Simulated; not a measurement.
# GaPH₂ (singlet): correlated methods under varied settings

Aim: run GaPH₂ (singlet) at one geometry under a spread of methods and options, and see what each costs and gives.

Program: an electronic-structure code, Gaussian basis. Level of theory: the settings change from run to run. These are calculated values, not measurements.

26 further runs of the same task are left out: 10 for a known fault of the program, 5 that didn't finish, 11 set aside as unsound or not needed.

## (1) The system

The geometry is a PBE0/def2-TZVP stationary point (not a proven minimum). No spin-orbit coupling is included. The filled d shell of Ga may be among the frozen orbitals whatever the setting's name suggests; the logs give the count.

4 atoms, charge 0, spin multiplicity 1.

Atoms are counted from 1 here; the program's logs count them from 0.

Bond lengths: P1–Ga2 2.206 Å, Ga2–H3 1.566 Å, Ga2–H4 1.566 Å. Angles: P1–Ga2–H3 118.9°, P1–Ga2–H4 118.9°, H3–Ga2–H4 122.1°.

## (2) CCSD on UHF/cc-pVDZ

File in.yaml:

```yaml
crystal:
  periodic: [false, false, false]
  atoms:
    - {symbol: P, position_ang: [0.000000, 0.000000, 1.555575]}
    - {symbol: Ga, position_ang: [0.000000, 0.000000, -0.650327]}
    - {symbol: H, position_ang: [0.000000, -1.370553, -1.408428]}
    - {symbol: H, position_ang: [0.000000, 1.370553, -1.408428]}
basis:
  gaussian: {orbitals: cc-pVDZ}
magnetization: {spin_polarized: true, initial_magnetization: 0}
correlation: {method: ccsd, electrons: outside_noble_gas}
scf: {lower_state_search: light}
```

On the command line:

```bash
dft run in.yaml --threads 1 --pin off --events-out ev --progress --plain --max-ram 2393MiB
```

The log of the run, cut to the lines that bear on the results:

```text
Functional definition: HF
  name "HF"
  cite "Fock, Z. Phys. 61, 126 (1930) doi:10.1007/BF01340294"
  parent pbe
[...]
600 factors; integrals over basis functions are off by at most 7.8e-4 eV
[...]
mean field -61635.56784941 eV, -2265.0653403776 hartree, gradient 4.4e-8 eV, S^2 0.991737; 21 other end points of the search recorded, 0 dependent functions left out
determinant -61635.56784941 eV, -2265.0653403776 hartree, with singles and doubles -61640.35468297 eV, -2265.2412532661 hartree
determinant -61635.54291907 eV, -2265.0644242042 hartree, with singles and doubles -61640.30696984 eV, -2265.2394998409 hartree
determinant -61634.03781911 eV, -2265.0091128009 hartree, with singles and doubles -61638.96903761 eV, -2265.1903317385 hartree
determinant -61633.42492050 eV, -2264.9865891923 hartree, with singles and doubles -61638.25654887 eV, -2265.1641482602 hartree
determinant -61635.56784941 eV, -2265.0653403776 hartree, with singles and doubles -61640.36768922 eV, -2265.2417312368 hartree
determinant -61635.54291907 eV, -2265.0644242042 hartree, with singles and doubles -61640.32600354 eV, -2265.2401993164 hartree
determinant -61634.63094125 eV, -2265.0309096374 hartree, with singles and doubles -61639.94069852 eV, -2265.2260396180 hartree
determinant -61633.64689588 eV, -2264.9947466374 hartree, with singles and doubles -61638.91466259 eV, -2265.1883334934 hartree
19 core orbitals not correlated: weight in the atoms' cores, before any rotation towards them, 0.998 or more for the frozen orbitals, at most 0.002 for the correlated occupied ones
reference -61635.56784941 eV, -2265.0653403776 hartree; 5, 5 occupied and 31, 31 virtual orbitals, 600 factors
second order -3.72083496 eV of doubles, -0.00000000 eV of singles
cycle   1  -4.79983984 eV  change   -3.9e-8 eV  update   1.9e-6
WARN: the results are in doubt because among natural orbitals full CI differs from the method by +0.662 eV
Total energy: -61640.36768925 eV, -2265.2417312382 hartree
In doubt: among natural orbitals full CI differs from the method by +0.662 eV
```

Wall time 15 s (1 thread of Arm Neoverse V2, shared host).

From the report: ⟨S²⟩ of the determinant 0.992 (pure singlet: 0.00); correlation -4.7998 eV; T1 0.021; largest double amplitude 0.13. The determinant is far from a pure spin state, so its energy mixes those of several spin states (harmless only where they are near-degenerate, as at dissociation). Mind the lines of doubt at the end of the log.

## (3) BCCD/def2-mTZVP

in.yaml: that of step 2 with these lines changed.

```diff
@@ -8,5 +8,5 @@
 basis:
-  gaussian: {orbitals: cc-pVDZ}
+  gaussian: {orbitals: def2-mTZVP}
 magnetization: {spin_polarized: true, initial_magnetization: 0}
-correlation: {method: ccsd, electrons: outside_noble_gas}
-scf: {lower_state_search: light}
+hamiltonian: {xc: {name: PBE}}
+correlation: {method: bccd, electrons: outside_noble_gas}
```

Launched as before.

The log of the run, cut to the lines that bear on the results:

```text
Functional definition: PBE
  name "PBE"
  cite "Perdew, Burke & Ernzerhof, Phys. Rev. Lett. 77, 3865 (1996) doi:10.1103/PhysRevLett.77.3865"
  parent pbe
[...]
576 factors; integrals over basis functions are off by at most 7.7e-4 eV
[...]
mean field -61684.64648852 eV, -2266.8689470981 hartree, gradient 2.9e-6 eV, S^2 0.880273; 16 other end points of the search recorded, 0 dependent functions left out
19 core orbitals not correlated: weight in the atoms' cores, before any rotation towards them, 0.996 or more for the frozen orbitals, at most 0.002 for the correlated occupied ones
reference -61635.07522520 eV, -2265.0472367715 hartree; 5, 5 occupied and 40, 40 virtual orbitals, 576 factors
second order -3.89391170 eV of doubles, -0.46175031 eV of singles
cycle   1  -4.77567761 eV  change   -4.2e-1 eV  update   7.1e-2
[...]
cycle  16  -5.08251501 eV  change    9.6e-9 eV  update   4.6e-6
WARN: the results are in doubt because among natural orbitals full CI differs from the method by +0.602 eV
Total energy: -61640.15774021 eV, -2265.2340157532 hartree
In doubt: among natural orbitals full CI differs from the method by +0.602 eV
```

Wall time 20 s (1 thread of Arm Neoverse V2, shared host).

From the report: ⟨S²⟩ of the determinant 0.880 (pure singlet: 0.00); correlation -5.0825 eV; largest double amplitude 0.17. The determinant is far from a pure spin state, so its energy mixes those of several spin states (harmless only where they are near-degenerate, as at dissociation). Mind the lines of doubt at the end of the log.

## (4) CCSD/cc-pVDZ

in.yaml: that of step 3 with these lines changed.

```diff
@@ -8,5 +8,5 @@
 basis:
-  gaussian: {orbitals: def2-mTZVP}
-magnetization: {spin_polarized: true, initial_magnetization: 0}
-hamiltonian: {xc: {name: PBE}}
-correlation: {method: bccd, electrons: outside_noble_gas}
+  gaussian: {orbitals: cc-pVDZ}
+magnetization: {spin_polarized: false}
+hamiltonian: {xc: {name: PBE0}}
+correlation: {method: ccsd, electrons: outside_noble_gas}
```

The command is unchanged.

The log of the run, cut to the lines that bear on the results:

```text
Functional definition: PBE0
  name "PBE0"
  cite "Adamo & Barone, J. Chem. Phys. 110, 6158 (1999) doi:10.1063/1.478522"
  cite "Perdew, Burke & Ernzerhof, Phys. Rev. Lett. 77, 3865 (1996) doi:10.1103/PhysRevLett.77.3865"
  parent pbe
[...]
600 factors; integrals over basis functions are off by at most 7.8e-4 eV
[...]
mean field -61685.13984168 eV, -2266.8870774921 hartree, gradient 5.3e-6 eV, S^2 0.000000; 2 other end points of the search recorded, 0 dependent functions left out; unrestricted orbitals would lower it
[...]
unrestricted determinant -61635.56784941 eV, -2265.0653403775 hartree, S^2 0.9917
19 core orbitals not correlated: weight in the atoms' cores, before any rotation towards them, 0.997 or more for the frozen orbitals, at most 0.002 for the correlated occupied ones
reference -61634.03470384 eV, -2265.0089983170 hartree; 5, 5 occupied and 31, 31 virtual orbitals, 600 factors
second order -4.57421638 eV of doubles, -0.26187189 eV of singles
cycle   1  -5.33178370 eV  change   -5.0e-1 eV  update   8.4e-2
[...]
cycle  12  -5.67447712 eV  change   -9.1e-7 eV  update   1.2e-5
Total energy: -61639.70918096 eV, -2265.2175315047 hartree
```

It took 2.4 s on 1 thread of Arm Neoverse V2, shared host.

From the report: correlation -5.6745 eV; T1 0.024; largest double amplitude 0.14. The orbitals are Kohn-Sham ones, so correlation energy and T1 don't compare with those on Hartree-Fock orbitals.

## (5) CCSDT(Q)/STO-3G

in.yaml: that of step 4 with these lines changed.

```diff
@@ -8,5 +8,5 @@
 basis:
-  gaussian: {orbitals: cc-pVDZ}
+  gaussian: {orbitals: STO-3G}
 magnetization: {spin_polarized: false}
-hamiltonian: {xc: {name: PBE0}}
-correlation: {method: ccsd, electrons: outside_noble_gas}
+hamiltonian: {xc: {name: B3LYP}}
+correlation: {method: ccsdt_q, electrons: all}
```

Same command.

The log of the run, cut to the lines that bear on the results:

```text
Functional definition: B3LYP
  name "B3LYP"
  cite "Stephens, Devlin, Chabalowski & Frisch, J. Phys. Chem. 98, 11623 (1994) doi:10.1021/j100096a001"
  cite "Becke, Phys. Rev. A 38, 3098 (1988) doi:10.1103/PhysRevA.38.3098"
  cite "Lee, Yang & Parr, Phys. Rev. B 37, 785 (1988) doi:10.1103/PhysRevB.37.785"
  cite "Vosko, Wilk & Nusair, Can. J. Phys. 58, 1200 (1980) doi:10.1139/p80-159"
[...]
410 factors; integrals over basis functions are off by at most 4.4e-8 eV
[...]
mean field -60977.00998569 eV, -2240.8637852722 hartree, gradient 5.7e-7 eV, S^2 0.000000; 3 other end points of the search recorded, 0 dependent functions left out; unrestricted orbitals would lower it
[...]
unrestricted determinant -60927.88906558 eV, -2239.0586247534 hartree, S^2 1.7541
reference -60920.59782874 eV, -2238.7906767419 hartree; 24, 24 occupied and 5, 5 virtual orbitals, 410 factors
second order -8.22186471 eV of doubles, -1.92520730 eV of singles
cycle   1  -5.35043682 eV  change     1.1e0 eV  update   2.7e-1
[...]
cycle  41  -9.58029088 eV  change   -2.0e-6 eV  update   4.9e-7
perturbative correction -0.22321133 eV, -0.0082028651 hartree
WARN: these amplitudes may be one of several solutions (largest doubles amplitude 0.65, level shift 7.58 eV)
Total energy: -60930.40133095 eV, -2239.1509488029 hartree
```

It took 22 s on 1 thread of Arm Neoverse V2, shared host; peak memory 0.5 GiB.

From the report: correlation -9.8035 eV; T1 0.055; largest double amplitude 0.65. The orbitals are Kohn-Sham ones, so correlation energy and T1 don't compare with those on Hartree-Fock orbitals. The report flags that the cluster equations may have other roots.

## (6) The runs in one table

 † marks a result that the program doubts.

```csv
level,correlated,functions,energy (eV),time
CCSD on UHF/cc-pVDZ †,outside noble gas,55,-61640.3677,15 s
BCCD/def2-mTZVP (on PBE orbitals) †,outside noble gas,64,-61640.1577,20 s
CCSD/cc-pVDZ (on PBE0 orbitals),outside noble gas,55,-61639.7092,2.4 s
CCSDT(Q)/STO-3G (on B3LYP orbitals) †,all,29,-60930.4013,22 s
```

## (7) Results

| quantity | value |
| --- | --- |
| runs | 4 |
| quickest | CCSD/cc-pVDZ (on PBE0 orbitals), 2.4 s |
| slowest | CCSDT(Q)/STO-3G (on B3LYP orbitals) †, 22 s |

Total energies in different bases, with other cores or another treatment of relativity can't be set against each other. CCSDT(Q)/STO-3G (on B3LYP orbitals) † took 9 times as long as CCSD/cc-pVDZ (on PBE0 orbitals); the jobs differ in more than the method.
